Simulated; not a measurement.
**SiGePH (triplet): one geometry, many settings**

Aim: run SiGePH (triplet) at one geometry under a spread of methods and options, and see what each costs and gives.

Program: an electronic-structure code, Gaussian basis. Level of theory: the settings change from run to run. These are calculated values, not measurements.

25 further runs of the same task are left out: 13 that didn't finish, 12 set aside as unsound or not needed.

### Step 1. The system

The geometry is a PBE0/def2-TZVP stationary point (not a proven minimum). No spin-orbit coupling is included. The filled d shell of Ge may be among the frozen orbitals whatever the setting's name suggests; the logs give the count.

4 atoms, charge 0, spin multiplicity 3.

Atoms are counted from 1 here; the program's logs count them from 0.

Bond lengths: Ge1–Si2 2.558 Å, Ge1–P3 2.213 Å, Si2–P3 2.167 Å, Si2–H4 1.507 Å. Angles: Si2–Ge1–P3 53.4°, Ge1–Si2–P3 55.1°, Ge1–Si2–H4 110.3°, P3–Si2–H4 121.4°, Ge1–P3–Si2 71.5°.

### Step 2. NEVPT4(SD)(4,7)/STO-3G

in.yaml

```yaml
crystal:
  periodic: [false, false, false]
  atoms:
    - {symbol: Ge, position_ang: [0.009806, 0.202438, 0.942821]}
    - {symbol: Si, position_ang: [-0.104787, 0.777489, -1.547135]}
    - {symbol: P, position_ang: [0.035461, -1.230007, -0.744318]}
    - {symbol: H, position_ang: [1.123418, 1.544418, -1.964550]}
basis:
  gaussian: {orbitals: STO-3G}
magnetization: {spin_polarized: false, initial_magnetization: 2}
hamiltonian: {pseudopotentials: {relativity: none}}
correlation: {method: fic_nevpt4_sd, electrons: outside_noble_gas, active_space: {window: {electrons: 4, orbitals: 7}, states: [{multiplicity: 3, weights: [0.5, 0.5, 1]}, {multiplicity: 5, weights: [1]}]}}
```

Run with:

```console
$ dft run in.yaml --threads 1 --pin off --events-out ev --progress --plain --max-ram 2393MiB
```

The log of the run:

```text
Functional definition: HF
  name "HF"
  cite "Fock, Z. Phys. 61, 126 (1930) doi:10.1007/BF01340294"
  parent pbe
  exchange = exact_x
  correlation = 0
578 factors; integrals over basis functions are off by at most 3.3e-8 eV
mean field evaluation 1: about -72781.8658 eV, gradient 9.0e0 eV
mean field evaluation 2: about -72781.8868 eV, gradient 9.0e0 eV
mean field evaluation 4: about -72782.4305 eV, gradient 2.1e0 eV
mean field evaluation 8: about -72782.5205 eV, gradient 2.2e-1 eV
mean field evaluation 16: about -72782.2292 eV, gradient 2.7e0 eV
mean field evaluation 32: about -72781.8399 eV, gradient 5.3e0 eV
mean field -72782.52911381 eV, -2674.7086111623 hartree, gradient 9.0e-6 eV, S^2 2.000000; 7 other end points of the search recorded, 0 dependent functions left out
reference -72782.52911381 eV, -2674.7086111623 hartree; 32, 30 occupied and 5, 7 virtual orbitals, 578 factors
state -72783.73325285 eV, -2674.7528624561 hartree
state -72782.54017565 eV, -2674.7090176776 hartree
state -72781.91557247 eV, -2674.6860639340 hartree
state -72783.73325285 eV, -2674.7528624561 hartree; corrected -72786.45764942 eV, -2674.8529821833 hartree
state -72782.54017565 eV, -2674.7090176776 hartree; corrected -72784.95335658 eV, -2674.7977004409 hartree
state -72781.91557247 eV, -2674.6860639340 hartree; corrected -72784.35166745 eV, -2674.7755887733 hartree
state -72781.61794383 eV, -2674.6751262831 hartree
state -72781.61794383 eV, -2674.6751262831 hartree; corrected -72783.90457334 eV, -2674.7591583679 hartree
Total energy: -72784.65391460 eV, -2674.7866961511 hartree
```

Wall time 4.6 s (1 thread of Arm Neoverse V2, shared host).

From the report: 441 determinants; active occupations (of the averaged states) 1.30, 1.12, 0.86, 0.67, 0.04, 0.01, 0.00.

### Step 3. CISD/cc-pVDZ

in.yaml

```yaml
crystal:
  periodic: [false, false, false]
  atoms:
    - {symbol: Ge, position_ang: [0.009806, 0.202438, 0.942821]}
    - {symbol: Si, position_ang: [-0.104787, 0.777489, -1.547135]}
    - {symbol: P, position_ang: [0.035461, -1.230007, -0.744318]}
    - {symbol: H, position_ang: [1.123418, 1.544418, -1.964550]}
basis:
  gaussian: {orbitals: cc-pVDZ, fitting: {mean_field: def2-universal-jkfit}}
magnetization: {spin_polarized: false, initial_magnetization: 2}
hamiltonian: {pseudopotentials: {relativity: none}}
correlation: {active_space: {ras: {orbitals: [6, 2, 36], electrons: 14, max_holes: 2, max_particles: 2}, fixed_orbitals: true}}
output: {forces: true}
```

Launched as before.

The log of the run (excerpt; [...] marks lines left out):

```text
Functional definition: HF
  name "HF"
  cite "Fock, Z. Phys. 61, 126 (1930) doi:10.1007/BF01340294"
  parent pbe
[...]
540 factors; integrals over basis functions are off by at most 3.5e-1 eV
[...]
mean field -73621.10291041 eV, -2705.5256297818 hartree, gradient 2.0e-6 eV, S^2 2.000000; 3 other end points of the search recorded, 0 dependent functions left out
reference -73621.10291041 eV, -2705.5256297818 hartree; 32, 30 occupied and 36, 38 virtual orbitals, 540 factors
state -73628.28607306 eV, -2705.7896061401 hartree
[...]
Total energy: -73628.28607306 eV, -2705.7896061401 hartree
Atom 0 at     0.009806     0.202438     0.942821 Å, force    -0.011323     0.033606     0.341260 eV/Å
Atom 1 at    -0.104787     0.777489    -1.547135 Å, force     0.060897     0.575337    -0.403084 eV/Å
Atom 2 at     0.035461    -1.230007    -0.744318 Å, force     0.014898    -0.616949     0.095923 eV/Å
Atom 3 at     1.123418     1.544418    -1.964550 Å, force    -0.064472     0.008006    -0.034100 eV/Å
Dipole moment:     0.017404     0.172712     0.057287 e Å
```

Run time: 14 s. Hardware: 1 thread of Arm Neoverse V2, shared host.

From the report: 403,696 determinants.

### Step 4. MP2 on UHF/cc-pVDZ

in.yaml

```yaml
crystal:
  periodic: [false, false, false]
  atoms:
    - {symbol: Ge, position_ang: [0.009806, 0.202438, 0.942821]}
    - {symbol: Si, position_ang: [-0.104787, 0.777489, -1.547135]}
    - {symbol: P, position_ang: [0.035461, -1.230007, -0.744318]}
    - {symbol: H, position_ang: [1.123418, 1.544418, -1.964550]}
basis:
  gaussian: {orbitals: cc-pVDZ}
magnetization: {spin_polarized: true, initial_magnetization: 2}
correlation: {method: mp2, electrons: outside_noble_gas}
scf: {lower_state_search: light}
```

Same command.

The log of the run:

```text
Functional definition: HF
  name "HF"
  cite "Fock, Z. Phys. 61, 126 (1930) doi:10.1007/BF01340294"
  parent pbe
  exchange = exact_x
  correlation = 0
748 factors; integrals over basis functions are off by at most 1.1e-3 eV
mean field evaluation 1: about -73620.1444 eV, gradient 9.2e0 eV
mean field evaluation 2: about -73620.1528 eV, gradient 9.2e0 eV
mean field evaluation 4: about -73621.1845 eV, gradient 2.1e0 eV
mean field evaluation 8: about -73621.2839 eV, gradient 1.8e-1 eV
mean field evaluation 16: about -73621.0453 eV, gradient 1.8e0 eV
mean field evaluation 32: about -73620.3400 eV, gradient 4.4e0 eV
mean field -73621.28673380 eV, -2705.5323851666 hartree, gradient 2.3e-6 eV, S^2 2.050647; 6 other end points of the search recorded, 0 dependent functions left out
24 core orbitals not correlated: weight in the atoms' cores, before any rotation towards them, 0.999 or more for the frozen orbitals, at most 0.000 for the correlated occupied ones
reference -73621.28673380 eV, -2705.5323851666 hartree; 8, 6 occupied and 36, 38 virtual orbitals, 748 factors
second order -7.09885803 eV of doubles, -0.00000000 eV of singles
Total energy: -73628.38559183 eV, -2705.7932633875 hartree
```

Wall time 3.6 s (1 thread of Arm Neoverse V2, shared host).

From the report: ⟨S²⟩ of the determinant 2.051 (pure triplet: 2.00).

### Step 5. BCCD(T) on UHF/cc-pVDZ

Edit in.yaml of step 4 so:

```diff
@@ -10,3 +10,3 @@
 magnetization: {spin_polarized: true, initial_magnetization: 2}
-correlation: {method: mp2, electrons: outside_noble_gas}
-scf: {lower_state_search: light}
+correlation: {method: bccd_t, electrons: outside_noble_gas}
+output: {forces: true}
```

Same command.

The log of the run (excerpt; [...] marks lines left out):

```text
Functional definition: HF
  name "HF"
  cite "Fock, Z. Phys. 61, 126 (1930) doi:10.1007/BF01340294"
  parent pbe
[...]
748 factors; integrals over basis functions are off by at most 1.1e-3 eV
[...]
mean field -73621.28673380 eV, -2705.5323851666 hartree, gradient 2.3e-6 eV, S^2 2.050647; 8 other end points of the search recorded, 0 dependent functions left out
determinant -73621.28673380 eV, -2705.5323851666 hartree, with singles and doubles -73629.29938919 eV, -2705.8268448211 hartree
determinant -73620.07478906 eV, -2705.4878470190 hartree, with singles and doubles -73627.72610215 eV, -2705.7690275887 hartree
determinant -73619.73092369 eV, -2705.4752101998 hartree, with singles and doubles -73627.71188475 eV, -2705.7685051089 hartree
24 core orbitals not correlated: weight in the atoms' cores, before any rotation towards them, 0.999 or more for the frozen orbitals, at most 0.000 for the correlated occupied ones
reference -73621.28673380 eV, -2705.5323851666 hartree; 8, 6 occupied and 36, 38 virtual orbitals, 748 factors
second order -7.09885803 eV of doubles, -0.00000000 eV of singles
cycle   1  -7.98314122 eV  change    3.0e-2 eV  update   1.9e-2
[...]
cycle  19  -7.98865517 eV  change   -9.6e-8 eV  update   3.1e-7
perturbative correction -0.47728011 eV, -0.0175397206 hartree
[...]
Total energy: -73629.75266908 eV, -2705.8435025499 hartree
Atom 0 at     0.009806     0.202438     0.942821 Å, force    -0.007029     0.331408     0.764009 eV/Å
Atom 1 at    -0.104787     0.777489    -1.547135 Å, force    -0.138873     0.733638    -0.519741 eV/Å
Atom 2 at     0.035461    -1.230007    -0.744318 Å, force     0.057914    -1.126311    -0.188175 eV/Å
Atom 3 at     1.123418     1.544418    -1.964550 Å, force     0.087988     0.061265    -0.056093 eV/Å
Dipole moment:     0.026971     0.117622     0.048485 e Å
```

Run time: 26 s. Hardware: 1 thread of Arm Neoverse V2, shared host; peak memory 0.31 GiB.

From the report: ⟨S²⟩ of the determinant 2.051 (pure triplet: 2.00); correlation -8.4659 eV; largest double amplitude 0.06.

### Step 6. All runs side by side


```tsv
level	correlated	functions	energy (eV)	from UCCSDT(Q) (meV)	time
NEVPT4(SD)(4,7)/STO-3G (mean of several states)	outside noble gas	37	-72784.6539		4.6 s
CISD/cc-pVDZ	outside noble gas	68	-73628.2861		14 s
MP2 on UHF/cc-pVDZ	outside noble gas	68	-73628.3856	1449.1	3.6 s
BCCD(T) on UHF/cc-pVDZ	outside noble gas	68	-73629.7527	82.0	26 s
```

### Step 7. Outcome

| quantity | value |
| --- | --- |
| runs | 4 |
| quickest | MP2 on UHF/cc-pVDZ, 3.6 s |
| slowest | BCCD(T) on UHF/cc-pVDZ, 26 s |

What this shows: Total energies in different bases, with other cores or another treatment of relativity can't be set against each other. BCCD(T) on UHF/cc-pVDZ took 7 times as long as MP2 on UHF/cc-pVDZ; the jobs differ in more than the method. Among the correlated runs with a miss given, it spans +82 to +1449 meV.
